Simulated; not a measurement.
# GeH (doublet): wave-function methods side by side at distance Ge1–H2 = 1.601 Å, cc-pVQZ

How much of the correlation energy of GeH (doublet) does each wave-function method recover here?

Computed with an electronic-structure code, Gaussian basis. Level: cc-pVQZ, core rule «outside noble gas», up to 14 orbitals frozen.

The runs, in order: UHF; CCSD(T) on ROHF; CCSD(T) on UHF; BCCD(T) on ROHF; CCSDT(Q) on ROHF; CCSDT(Q) on UHF; CASSCF and MRCISD+Q, 3 electrons in 3 orbitals; CASSCF and NEVPT2, 3 electrons in 3 orbitals; CASSCF and MRCISD+Q, 5 electrons in 5 orbitals; CASSCF and NEVPT4(SD), 5 electrons in 5 orbitals; CASSCF and NEVPT2, 5 electrons in 5 orbitals.

10 further runs of the same task are left out: 1 for a known fault of the program, 9 that didn't finish. Runs told in other sessions of the task aren't counted.

## Step 1: What is computed

The geometry derives from a PBE0/def2-TZVP stationary point (not a proven minimum). One bond is set to the value named and the two fragments are kept rigid. No spin-orbit coupling is included. The filled d shell of Ge may be among the frozen orbitals whatever the setting's name suggests.

2 atoms, charge 0, spin multiplicity 2.

Atoms are counted from 1 here; the program's logs count them from 0.

Bond lengths: Ge1–H2 1.601 Å.

In the tables R marks a restricted open-shell determinant and U an unrestricted one; 'pair' is the active space of 3 electrons in 3 orbitals; 'valence' is the active space of 5 electrons in 5 orbitals; energies count from the table's Hartree-Fock row.

## Step 2: UHF

The input, in.yaml:

```yaml
crystal:
  periodic: [false, false, false]
  atoms:
    - {symbol: Ge, position_ang: [0.000000, 0.000000, 0.000000]}
    - {symbol: H, position_ang: [0.000000, 0.000000, 1.601240]}
basis:
  gaussian: {orbitals: cc-pVQZ}
magnetization: {spin_polarized: true, initial_magnetization: 1}
hamiltonian: {xc: hf}
output: {orbitals: {seedname: orbitals}}
```

Command:

```
$ dft run in.yaml --threads 1 --pin off --events-out ev --progress --plain --max-ram 4096MiB --backend cpu
```

The log of the run:

```text
Functional definition: HF
  name "HF"
  cite "Fock, Z. Phys. 61, 126 (1930) doi:10.1007/BF01340294"
  parent pbe
  exchange = exact_x
  correlation = 0
636 factors; their error is unknown
mean field evaluation 1: about -56487.9240 eV, gradient 5.4e0 eV
mean field evaluation 2: about -56488.2700 eV, gradient 2.0e0 eV
mean field evaluation 4: about -56488.3260 eV, gradient 2.9e-1 eV
mean field evaluation 8: about -56489.1195 eV, gradient 4.6e-2 eV
mean field evaluation 16: about -56488.2329 eV, gradient 4.7e0 eV
mean field evaluation 32: about -56485.4878 eV, gradient 8.3e0 eV
mean field -56489.11955562 eV, -2075.9368539686 hartree, gradient 1.9e-5 eV, S^2 0.765316; 0 other end points of the search recorded, 0 dependent functions left out
reference -56489.11955562 eV, -2075.9368539686 hartree; 17, 16 occupied and 81, 82 virtual orbitals, 636 factors
Total energy: -56489.11955562 eV, -2075.9368539686 hartree
```

Wall time 1.9 s (1 thread of AMD EPYC 7R13, shared host).

From the report: ⟨S²⟩ of the determinant 0.765 (pure doublet: 0.75).

## Step 3: CCSD(T) on ROHF

The input, in.yaml:

```yaml
crystal:
  periodic: [false, false, false]
  atoms:
    - {symbol: Ge, position_ang: [0.000000, 0.000000, 0.000000]}
    - {symbol: H, position_ang: [0.000000, 0.000000, 1.601240]}
basis:
  gaussian: {orbitals: cc-pVQZ}
magnetization: {spin_polarized: false, initial_magnetization: 1}
correlation: {method: ccsd_t, electrons: outside_noble_gas}
output: {forces: true}
```

Same command.

The log of the run (excerpt; [...] marks lines left out):

```text
Functional definition: HF
  name "HF"
  cite "Fock, Z. Phys. 61, 126 (1930) doi:10.1007/BF01340294"
  parent pbe
[...]
601 factors; integrals over basis functions are off by at most 1.4e-3 eV
[...]
mean field -56489.00914516 eV, -2075.9327964590 hartree, gradient 2.3e-6 eV, S^2 0.750000; 2 other end points of the search recorded, 0 dependent functions left out
[...]
14 core orbitals not correlated: weight in the atoms' cores, before any rotation towards them, 1.000 or more for the frozen orbitals, at most 0.000 for the correlated occupied ones
reference -56489.00914516 eV, -2075.9327964590 hartree; 3, 2 occupied and 81, 82 virtual orbitals, 601 factors
second order -2.26072364 eV of doubles, -0.06073744 eV of singles
cycle   1  -2.66274312 eV  change   -3.4e-1 eV  update   5.3e-2
[...]
cycle  11  -2.82824848 eV  change    3.2e-7 eV  update   9.6e-7
perturbative correction -0.08065106 eV, -0.0029638716 hartree
[...]
Total energy: -56491.91804470 eV, -2076.0396965454 hartree
Atom 0 at     0.000000     0.000000     0.000000 Å, force     0.000000     0.000000    -0.011741 eV/Å
Atom 1 at     0.000000     0.000000     1.601240 Å, force    -0.000000    -0.000000     0.011741 eV/Å
Dipole moment:     0.000000     0.000000    -0.013084 e Å
```

Run time: 16 s. Hardware: 1 thread of AMD EPYC 7R13, shared host; peak memory 0.7 GiB.

From the report: correlation -2.9089 eV; T1 0.020; largest double amplitude 0.06.

## Step 4: CCSD(T) on UHF

in.yaml, as its differences from that of step 3:

```diff
@@ -7,3 +7,3 @@
   gaussian: {orbitals: cc-pVQZ}
-magnetization: {spin_polarized: false, initial_magnetization: 1}
+magnetization: {spin_polarized: true, initial_magnetization: 1}
 correlation: {method: ccsd_t, electrons: outside_noble_gas}
```

The command is unchanged.

The log of the run (excerpt; [...] marks lines left out):

```text
Functional definition: HF
  name "HF"
  cite "Fock, Z. Phys. 61, 126 (1930) doi:10.1007/BF01340294"
  parent pbe
[...]
601 factors; integrals over basis functions are off by at most 1.4e-3 eV
[...]
mean field -56489.11996312 eV, -2075.9368689440 hartree, gradient 1.7e-6 eV, S^2 0.765316; 7 other end points of the search recorded, 0 dependent functions left out
determinant -56489.11996312 eV, -2075.9368689440 hartree, with singles and doubles -56491.95622250 eV, -2076.0410995535 hartree
determinant -56486.85813356 eV, -2075.8537482406 hartree, with singles and doubles -56489.30697159 eV, -2075.9437413785 hartree
determinant -56486.85294722 eV, -2075.8535576462 hartree, with singles and doubles -56489.42366742 eV, -2075.9480298712 hartree
determinant -56485.64506214 eV, -2075.8091686883 hartree, with singles and doubles -56488.56917165 eV, -2075.9166277307 hartree
14 core orbitals not correlated: weight in the atoms' cores, before any rotation towards them, 1.000 or more for the frozen orbitals, at most 0.000 for the correlated occupied ones
reference -56489.11996312 eV, -2075.9368689440 hartree; 3, 2 occupied and 81, 82 virtual orbitals, 601 factors
second order -2.19587405 eV of doubles, -0.00000000 eV of singles
cycle   1  -2.71586167 eV  change   -2.2e-1 eV  update   2.0e-2
[...]
cycle  12  -2.72479435 eV  change   -4.5e-8 eV  update   7.7e-8
perturbative correction -0.07682691 eV, -0.0028233370 hartree
[...]
Total energy: -56491.92158438 eV, -2076.0398266264 hartree
Atom 0 at     0.000000     0.000000     0.000000 Å, force    -0.000000    -0.000000    -0.011604 eV/Å
Atom 1 at     0.000000     0.000000     1.601240 Å, force     0.000000     0.000000     0.011604 eV/Å
Dipole moment:     0.000000     0.000000    -0.013017 e Å
```

It took 22 s on 1 thread of AMD EPYC 7R13, shared host; peak memory 0.7 GiB.

From the report: ⟨S²⟩ of the determinant 0.765 (pure doublet: 0.75); correlation -2.8016 eV; T1 0.016; largest double amplitude 0.06.

## Step 5: BCCD(T) on ROHF

The input, in.yaml:

```yaml
crystal:
  periodic: [false, false, false]
  atoms:
    - {symbol: Ge, position_ang: [0.000000, 0.000000, 0.000000]}
    - {symbol: H, position_ang: [0.000000, 0.000000, 1.601240]}
basis:
  gaussian: {orbitals: cc-pVQZ}
magnetization: {spin_polarized: false, initial_magnetization: 1}
correlation: {method: bccd_t, electrons: outside_noble_gas}
```

Command:

```
$ dft run in.yaml --threads 2 --pin off --events-out ev --progress --plain --max-ram 24576MiB --backend cuda --devices 0, --max-vram 18GiB
```

The log of the run (excerpt; [...] marks lines left out):

```text
Functional definition: HF
  name "HF"
  cite "Fock, Z. Phys. 61, 126 (1930) doi:10.1007/BF01340294"
  parent pbe
[...]
601 factors; integrals over basis functions are off by at most 1.4e-3 eV
[...]
mean field -56489.00914516 eV, -2075.9327964590 hartree, gradient 2.3e-6 eV, S^2 0.750000; 2 other end points of the search recorded, 0 dependent functions left out
[...]
14 core orbitals not correlated: weight in the atoms' cores, before any rotation towards them, 1.000 or more for the frozen orbitals, at most 0.000 for the correlated occupied ones
reference -56489.00914516 eV, -2075.9327964590 hartree; 3, 2 occupied and 81, 82 virtual orbitals, 601 factors
second order -2.26072364 eV of doubles, -0.06073744 eV of singles
cycle   1  -2.67013285 eV  change   -3.5e-1 eV  update   5.3e-2
[...]
cycle  10  -2.82835298 eV  change   -6.5e-7 eV  update   2.5e-6
perturbative correction -0.08028125 eV, -0.0029502813 hartree
Total energy: -56491.91777939 eV, -2076.0396867952 hartree
```

Wall time 10 s (1 × H100 (card shared with other runs) with 2 threads of AMD EPYC 7R13, shared host); peak host memory 0.85 GiB.

From the report: correlation -2.9086 eV; largest double amplitude 0.06.

## Step 6: CCSDT(Q) on ROHF

in.yaml, as its differences from that of step 5:

```diff
@@ -8,2 +8,2 @@
 magnetization: {spin_polarized: false, initial_magnetization: 1}
-correlation: {method: bccd_t, electrons: outside_noble_gas}
+correlation: {method: ccsdt_q, electrons: outside_noble_gas}
```

The command is unchanged.

The log of the run (excerpt; [...] marks lines left out):

```text
Functional definition: HF
  name "HF"
  cite "Fock, Z. Phys. 61, 126 (1930) doi:10.1007/BF01340294"
  parent pbe
[...]
1082 factors; integrals over basis functions are off by at most 1.8e-7 eV
[...]
mean field -56489.00914663 eV, -2075.9327965130 hartree, gradient 5.1e-6 eV, S^2 0.750000; 2 other end points of the search recorded, 0 dependent functions left out
[...]
14 core orbitals not correlated: weight in the atoms' cores, before any rotation towards them, 1.000 or more for the frozen orbitals, at most 0.000 for the correlated occupied ones
reference -56489.00914663 eV, -2075.9327965130 hartree; 3, 2 occupied and 81, 82 virtual orbitals, 1082 factors
second order -2.26073337 eV of doubles, -0.06073747 eV of singles
cycle   1  -2.66273822 eV  change   -3.4e-1 eV  update   5.8e-2
[...]
cycle  15  -2.92469773 eV  change    1.9e-7 eV  update   1.4e-7
perturbative correction -0.00206800 eV, -0.0000759977 hartree
Total energy: -56491.93591236 eV, -2076.0403531697 hartree
```

Wall time 14 s (1 × H100 (card shared with other runs) with 2 threads of AMD EPYC 7R13, shared host); peak host memory 0.84 GiB.

From the report: correlation -2.9268 eV; T1 0.020; largest double amplitude 0.06.

## Step 7: CCSDT(Q) on UHF

in.yaml, as its differences from that of step 6:

```diff
@@ -7,3 +7,3 @@
   gaussian: {orbitals: cc-pVQZ}
-magnetization: {spin_polarized: false, initial_magnetization: 1}
+magnetization: {spin_polarized: true, initial_magnetization: 1}
 correlation: {method: ccsdt_q, electrons: outside_noble_gas}
```

The command is unchanged.

The log of the run (excerpt; [...] marks lines left out):

```text
Functional definition: HF
  name "HF"
  cite "Fock, Z. Phys. 61, 126 (1930) doi:10.1007/BF01340294"
  parent pbe
[...]
1082 factors; integrals over basis functions are off by at most 1.8e-7 eV
[...]
mean field -56489.11996475 eV, -2075.9368690037 hartree, gradient 2.1e-6 eV, S^2 0.765316; 7 other end points of the search recorded, 0 dependent functions left out
determinant -56489.11996475 eV, -2075.9368690037 hartree, with singles and doubles -56491.95623379 eV, -2076.0410999684 hartree
determinant -56486.85813568 eV, -2075.8537483187 hartree, with singles and doubles -56489.30697950 eV, -2075.9437416691 hartree
determinant -56486.85294936 eV, -2075.8535577250 hartree, with singles and doubles -56489.42366353 eV, -2075.9480297283 hartree
determinant -56485.64506339 eV, -2075.8091687341 hartree, with singles and doubles -56488.56917893 eV, -2075.9166279984 hartree
14 core orbitals not correlated: weight in the atoms' cores, before any rotation towards them, 1.000 or more for the frozen orbitals, at most 0.000 for the correlated occupied ones
reference -56489.11996475 eV, -2075.9368690037 hartree; 3, 2 occupied and 81, 82 virtual orbitals, 1082 factors
second order -2.19588342 eV of doubles, -0.00000000 eV of singles
cycle   1  -2.54132763 eV  change   -3.5e-1 eV  update   6.0e-2
[...]
cycle  15  -2.81782145 eV  change    1.9e-7 eV  update   1.6e-7
perturbative correction -0.00200739 eV, -0.0000737701 hartree
Total energy: -56491.93979358 eV, -2076.0404958021 hartree
```

Wall time 24 s (1 × H100 (card shared with other runs) with 2 threads of AMD EPYC 7R13, shared host); peak host memory 0.86 GiB.

From the report: ⟨S²⟩ of the determinant 0.765 (pure doublet: 0.75); correlation -2.8198 eV; T1 0.016; largest double amplitude 0.06.

## Step 8: CASSCF and MRCISD+Q, 3 electrons in 3 orbitals

The input, in.yaml:

```yaml
crystal:
  periodic: [false, false, false]
  atoms:
    - {symbol: Ge, position_ang: [0.000000, 0.000000, 0.000000]}
    - {symbol: H, position_ang: [0.000000, 0.000000, 1.601240]}
basis:
  gaussian: {orbitals: cc-pVQZ}
magnetization: {spin_polarized: false, initial_magnetization: 1}
correlation: {method: fic_mrcisd_q, electrons: outside_noble_gas, active_space: {window: {electrons: 3, orbitals: 3}}}
```

Launched as before.

The log of the run (excerpt; [...] marks lines left out):

```text
Functional definition: HF
  name "HF"
  cite "Fock, Z. Phys. 61, 126 (1930) doi:10.1007/BF01340294"
  parent pbe
[...]
601 factors; integrals over basis functions are off by at most 1.4e-3 eV
[...]
mean field -56489.00914516 eV, -2075.9327964590 hartree, gradient 2.3e-6 eV, S^2 0.750000; 2 other end points of the search recorded, 0 dependent functions left out
reference -56489.00914516 eV, -2075.9327964590 hartree; 17, 16 occupied and 81, 82 virtual orbitals, 601 factors
state -56489.44183169 eV, -2075.9486973955 hartree
contracted CI cycle   1: correlation 0.00000000 eV, 0.0000000000 hartree, residual 1.19e1 eV
contracted CI cycle   2: correlation -2.21630167 eV, -0.0814475840 hartree, residual 2.77e0 eV
contracted CI cycle   3: correlation -2.34088315 eV, -0.0860258691 hartree, residual 9.08e-1 eV
[...]
contracted CI cycle   2: correlation -2.23338745 eV, -0.0820754748 hartree, residual 2.82e0 eV
contracted CI cycle   3: correlation -2.35279793 eV, -0.0864637292 hartree, residual 7.36e-1 eV
contracted CI cycle   4: correlation -2.36389757 eV, -0.0868716332 hartree, residual 2.57e-1 eV
contracted CI cycle   5: correlation -2.36506336 eV, -0.0869144752 hartree, residual 9.08e-2 eV
contracted CI cycle   6: correlation -2.36517535 eV, -0.0869185909 hartree, residual 2.40e-2 eV
contracted CI cycle   7: correlation -2.36518404 eV, -0.0869189103 hartree, residual 6.51e-3 eV
contracted CI cycle   8: correlation -2.36518472 eV, -0.0869189353 hartree, residual 2.00e-3 eV
contracted CI cycle   9: correlation -2.36518478 eV, -0.0869189376 hartree, residual 6.63e-4 eV
state -56489.43498401 eV, -2075.9484457480 hartree; corrected -56491.94154971 eV, -2076.0405603386 hartree
state -56489.44183169 eV, -2075.9486973955 hartree; corrected -56491.95627952 eV, -2076.0411016491 hartree
Total energy: -56491.95627952 eV, -2076.0411016491 hartree
```

Run time: 7 s. Hardware: 1 × H100 (card shared with other runs) with 2 threads of AMD EPYC 7R13, shared host; peak host memory 0.81 GiB.

From the report: 5 determinants; active occupations 1.97, 1.00, 0.03.

(Part 1 of 2 ends here.)
